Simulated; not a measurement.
**TaRu: where the electrons are**

Aim: see in TaRu how the density differs from that of free atoms, which states sit where, where an added electron goes, where a hole goes and how compression changes the bonding charge. The geometry is as listed and is not relaxed.

Program: an electronic-structure code. Level of theory: DFT LDA, scalar-relativistic, plane waves, PAW. These are calculated values, not measurements.

### 1 The system as given

Symmetry: P4/mmm, No. 123, tetragonal system. The conventional cell has a = 3.053 Å, b = 3.053 Å, c = 3.389 Å, α = 90.00°, β = 90.00°, γ = 90.00°. Ta (site symmetry 4/mmm) has 8 Ru at 2.74 Å and 4 Ta at 3.05 Å as nearest neighbours. Ru (site symmetry 4/mmm) is surrounded by 8 Ta at 2.74 Å and 4 Ru at 3.05 Å.

Coordinates:

```
CELL_PARAMETERS angstrom
3.05300 0.00000 0.00000
0.00000 3.05300 0.00000
0.00000 0.00000 3.38900
ATOMIC_POSITIONS crystal
Ta 0.50000 0.50000 0.50000
Ru 0.00000 0.00000 0.00000
```

The structure comes from the Crystallography Open Database.

### 2 Ground state at the listed geometry

Contents of input.yaml:

```yaml
crystal:
  lattice:
    - [3.053, 0.0, 0.0]
    - [0.0, 3.053, 0.0]
    - [0.0, 0.0, 3.389]
  atoms:
    - { symbol: Ta, position: [0.5, 0.5, 0.5] }
    - { symbol: Ru, position: [0.0, 0.0, 0.0] }
basis:
  ecutwfc: 420
  fft_grid_basis: typed
kpoints:
  mp_grid: { grid: [12, 12, 10] }
hamiltonian:
  xc: lda
  pseudopotentials: { kind: paw }
scf:
  occupations: { method: gaussian, width: 0.05 }
output:
  forces: true
  stress: true
  eigenvalues: true
  bader: true
  write_density: true
  volumetric_format: npy
  elf: true
```

Started as:

```sh
> dft run input.yaml --threads 1 --pin off --max-ram 2560MiB --backend cpu --events-out ev --progress --plain --runs-dir out
```

The program printed (excerpt; [...] marks lines left out):

```text
Warning: RAYON_NUM_THREADS=1 ignored (pool sized by the plan → 1); use --threads N
[...]
Pseudopotentials: kind: paw
Pseudopotential: Ta, paw, valence charge 13, recommended cutoff 420 eV (normal), Ta.paw
Pseudopotential: Ru, paw, valence charge 16, recommended cutoff 420 eV (normal), Ru.paw
Functional definition: SPW92
[...]
Crystal: 2 atoms, lattice volume = 31.588 Å³
Basis set: ecut = 420 eV, 643 PW (Γ)
Bands: 19, of which v1, the nominal top of the filled ones, is band 15 counted from 1 (14 counted from 0)
Symmetry: 16 space group operations
Space group: P4/mmm (ITA 123), of the structure as read, at distance tolerance 3.2e-5 Å
k-points: 168 of 1440
[...]
SCF iter   1: F=—  HF=-15441.420602 eV  |F-HF|=—  |Δ(HF+E_count)|=         —  Δρ=9.99e-3  dr2=4.03e-2  ethr=1.77e-3  ⟨swp⟩=5.5  Hψ=13775  notcnv=0
[...]
SCF iter   6: F=-15441.417120 eV  HF=-15441.417120 eV  |F-HF|=4.17e-9  |Δ(HF+E_count)|=   6.65e-8  Δρ=5.00e-6  dr2=6.00e-9  ethr=3.45e-10  ⟨swp⟩=6.0  Hψ=13686  notcnv=0
[...]
SCF converged after 6 iterations
Free energy (F): -15441.417120 eV
[...]
E sigma→0 (E₀):  -15441.415523 eV
Entropy (-TS):   -0.003193 eV (-1.597 meV/atom)
Fermi energy:    21.103898 eV
[...]
--- Forces (eV/Å), atoms counted from 1 ---
  atom   1  Ta     0.00000000     0.00000000     0.00000000
  atom   2  Ru    -0.00000000     0.00000000     0.00000000
[...]
--- Stress (GPa, compression-positive) ---
      -10.999995       0.000000       0.000000
        0.000000     -10.999995       0.000000
        0.000000       0.000000      -9.719217
  P = ⅓ Tr σ = -10.5731 GPa (-105.731 kbar)
--- Band table (eV; the first three rows and the last of 168) ---
  k-point 0: bands = ["-51.6755", "-47.2554", "-21.7242", "-21.6915", "-21.6915", "-13.6780", "-13.5423", "-13.5423", "12.4518", "15.2633", "15.4670", "18.7450", "18.7450", "19.6005", "21.5207", "22.8730", "25.3948", "25.5211", "25.5211"]
[...]
--- Bader charges: 2 sites ---
  site symbol  charge [e]  shift [e]
     0     Ta      1.0375     0.0012
     1     Ru     -1.0375     0.0012
  estimated error of the sums over rays = 6.3e-4 e
```

Run time: 25 s. Hardware: 1 thread of Arm Neoverse V1, shared host; peak memory 0.36 GiB.

### 3 Density, ELF and deformation density

Density in a lattice plane of the grid's cell (edges 3.05 and 3.39 Å, at 0.000 of the third edge), which holds Ru.

Ten even steps from ' ' (0.21 e/Å³) to '@' (10.16 e/Å³):
```
@@@@%%**==::..                  ..::==**%%@@
%%%%##++--..                      ..--++##%%
++++==--::..                      ..::--==++
----::....                          ....::--
......                                  ....
                                            
                                            
                                            
                                            
                                            
                                            
                                            
                                            
                                            
......                                  ....
----::....                          ....::--
++++==--::..                      ..::--==++
%%%%##++--..                      ..--++##%%
@@@@%%**==::..                  ..::==**%%@@
@@@@%%##++::..                  ..::++##%%@@
```
Columns run along the first of these edges and rows up along the second, over one cell in 22 and 20 even steps from the bottom left corner. Atoms in the plane (fractional): Ru at (0.00, 0.00).

ELF in the same plane.

Ten even steps from '0' (0.15) to '9' (0.65):
```
3579973101343101379975
7899863112444211368998
9999752123454321257999
7776532234565432235677
4443322345666543223344
2222233455555554332222
1112334555555555433211
2223444444444444444322
2333444443333344444333
3334444433333334444433
2333444443333344444333
2223444444444444444322
1112334555555555433211
2222233455555554332222
4443322345666543223344
7776532234565432235677
9999752123454321257999
7899863112444211368998
3579973101343101379975
0268973101343101379862
```
Columns run along the first of these edges and rows up along the second, over one cell in 22 and 20 even steps from the bottom left corner. Atoms in the plane (fractional): Ru at (0.00, 0.00).

Both are smooth fields of the valence electrons: close to the nuclei they are not physical.

The highest ELF values outside the cores: 0.47 between the atoms, 1.7 Å from Ru.

The reference for the deformation density is the superposition of neutral spherical atoms (taken from a run stopped after its first cycle, not shown).

Deformation density: the crystal less neutral atoms. These are valence pseudo-densities (PAW): inside the atomic spheres they are not the true ones.

Deformation density in a lattice plane of the grid's cell (edges 3.05 and 3.39 Å, at 0.000 of the third edge), which holds Ru.

Ten even steps from ' ' (-387.10 × 10⁻³ e/Å³) to '@' (56.16 × 10⁻³ e/Å³):
```
**##**==..::==**%%@@@@@@@@@@%%**==::..==**##
++****++====**##%%@@@@@@@@@@%%##**====++****
--==++****##%%%%@@@@@@@@@@@@@@%%%%##****++==
--==++**##%%@@@@@@@@@@@@@@@@@@@@@@%%##**++==
++**##%%%%@@@@@@@@@@@@@@@@@@@@@@@@@@%%%%##**
##%%%%%%@@@@@@@@@@@@@@@@@@@@@@@@@@@@@@%%%%%%
%%%%@@@@@@@@@@@@@@@@@@@@@@@@@@@@@@@@@@@@@@%%
@@@@@@@@@@@@@@@@@@@@@@@@@@@@@@@@@@@@@@@@@@@@
@@@@@@@@@@@@@@@@@@@@@@@@@@@@@@@@@@@@@@@@@@@@
@@@@@@@@@@@@@@@@@@@@%%%%%%@@@@@@@@@@@@@@@@@@
@@@@@@@@@@@@@@@@@@@@@@@@@@@@@@@@@@@@@@@@@@@@
@@@@@@@@@@@@@@@@@@@@@@@@@@@@@@@@@@@@@@@@@@@@
%%%%@@@@@@@@@@@@@@@@@@@@@@@@@@@@@@@@@@@@@@%%
##%%%%%%@@@@@@@@@@@@@@@@@@@@@@@@@@@@@@%%%%%%
++**##%%%%@@@@@@@@@@@@@@@@@@@@@@@@@@%%%%##**
--==++**##%%@@@@@@@@@@@@@@@@@@@@@@%%##**++==
--==++****##%%%%@@@@@@@@@@@@@@%%%%##****++==
++****++====**##%%@@@@@@@@@@%%##**====++****
**##**==..::==**%%@@@@@@@@@@%%**==::..==**##
++**++::    --**##@@@@@@@@@@##**--    ::++**
```
Columns run along the first of these edges and rows up along the second, over one cell in 22 and 20 even steps from the bottom left corner. Atoms in the plane (fractional): Ru at (0.00, 0.00).

*What does the deformation density say about the bonding?*

Ru–Ta (2.74 Å): Δρ is +0.05 e/Å³ at the midpoint. Ta–Ta (3.05 Å): Δρ is +0.008 e/Å³ at the midpoint. Ru–Ru (3.05 Å): Δρ is +0.05 e/Å³ at the midpoint. The rearranged charge, half the integral of |Δρ|, is about 0.33 e an atom. Bader charges: Ta +1.04 and Ru −1.04 e.

*Metal or insulator at this level?*

It is metallic at this level of theory.

### 4 Energy-resolved densities and projections

The windows are set from the levels of the base run, in eV from its Fermi level.

input.yaml, as its differences from that of step 2:

```diff
@@ -18,9 +18,26 @@
   occupations: { method: gaussian, width: 0.05 }
+  n_extra_bands: 6
 output:
   forces: true
-  stress: true
+  stress: false
   eigenvalues: true
-  bader: true
-  write_density: true
+  bader: false
+  write_density: false
   volumetric_format: npy
-  elf: true
+  band_densities:
+    - { e_range: [-0.25, 0.25] }
+    - { e_range: [-1.2, 0.0] }
+    - { e_range: [0.0, 1.2] }
+    - { e_range: [-8.67, -5.77] }
+    - { e_range: [-5.77, -2.88] }
+  dos:
+    e_range: [-30, 8]
+    de: 0.02
+    method: { smearing: { sigma: 0.03, scheme: gaussian } }
+    projected: { site_lists: { Ru: [Ru], Ta: [Ta] } }
+checkpoint:
+  read: start.run
+  write: ck
+  compress: false
+  write_wavefunctions: false
+  write_every: 100000
```

Started as:

```sh
> dft run input.yaml --threads 1 --pin off --max-ram 2560MiB --backend cpu --events-out ev --progress --plain --runs-dir out
```

The program printed (excerpt; [...] marks lines left out):

```text
Warning: RAYON_NUM_THREADS=1 ignored (pool sized by the plan → 1); use --threads N
scf.n_extra_bands = 6 over 15 filled bands (N_el = 29.0): the run solves 21 bands
[...]
[... 4 set-up lines as earlier in the session ...]
[...]
Crystal: 2 atoms, lattice volume = 31.588 Å³
Basis set: ecut = 420 eV, 643 PW (Γ)
Bands: 21, of which v1, the nominal top of the filled ones, is band 15 counted from 1 (14 counted from 0)
[... 2 set-up lines as earlier in the session ...]
k-points: 168 of 1440
[...]
SCF converged after 2 iterations
Free energy (F): -15441.417120 eV
[...]
E sigma→0 (E₀):  -15441.415523 eV
Entropy (-TS):   -0.003193 eV (-1.597 meV/atom)
Fermi energy:    21.103910 eV
[...]
--- Forces (eV/Å), atoms counted from 1 ---
  atom   1  Ta     0.00000000     0.00000000     0.00000000
  atom   2  Ru     0.00000000     0.00000000     0.00000000
[...]
--- Band table (eV; the first three rows and the last of 168) ---
[... band rows left out ...]
[...]
--- Band densities, each state counted as filled ---
  window                                       electrons  max residual (eV)  cut levels
  e_range: [-0.25, 0.25]                        1.061111             3.8e-4           0
  e_range: [-1.2, 0]                            1.338889             2.7e-6           0
  e_range: [0, 1.2]                             3.018056             4.2e-4           0
  e_range: [-8.67, -5.77]                       0.766667             2.2e-6           0
  e_range: [-5.77, -2.88]                       6.816667             2.3e-6           0
```

It took 5.8 s on 1 thread of Arm Neoverse V1, shared host; peak memory 0.36 GiB.

| window (eV from the Fermi level) | what it holds | electrons a cell | main Löwdin character |
| --- | --- | --- | --- |
| −8.7 to −5.8 eV | the lower third of the occupied valence band | 0.77 | Ta 6s (40 %), Ru 5s (30 %) and Ru 4d (15 %) |
| −5.8 to −2.9 eV | the middle third of the occupied valence band | 6.82 | Ru 4d (60 %) and Ta 5d (30 %) |
| −1.2 to 0.0 eV | the filled states just under the Fermi level | 1.34 | Ru 4d (50 %) and Ta 5d (45 %) |
| −0.25 to +0.25 eV | the states at the Fermi level | 1.06 | Ta 5d (55 %) and Ru 4d (40 %) |
| 0.0 to +1.2 eV | the empty states just over the Fermi level | 3.02 | Ta 5d (55 %) and Ru 4d (40 %) |

Density of the states at the Fermi level, scaled to one electron a cell, in a lattice plane of the grid's cell (edges 3.05 and 3.39 Å, at 0.000 of the third edge), which holds Ru.

Ten even steps from ' ' (5.49 × 10⁻³ per Å³) to '@' (311.06 × 10⁻³ per Å³):
```
%%**++++==--::..              ..::--==++++**
@@##++--::::..                  ..::::--++##
@@%%++::....                      ....::++%%
##**==::..                          ..::==**
==--::....                          ....::--
::::....                              ....::
....                                      ..
                                            
                                            
                                            
                                            
                                            
....                                      ..
::::....                              ....::
==--::....                          ....::--
##**==::..                          ..::==**
@@%%++::....                      ....::++%%
@@##++--::::..                  ..::::--++##
%%**++++==--::..              ..::--==++++**
%%######**==::..              ..::==**######
```
Columns run along the first of these edges and rows up along the second, over one cell in 22 and 20 even steps from the bottom left corner. Atoms in the plane (fractional): Ru at (0.00, 0.00).

Löwdin projections on the PAW files' atomic orbitals give Ta 5d (55 %) and Ru 4d (40 %). In space (atomic cells sized by Bader volumes) the density divides as Ru about 55 % and Ta about 45 %. 

(Part 1 of 2 ends here.)
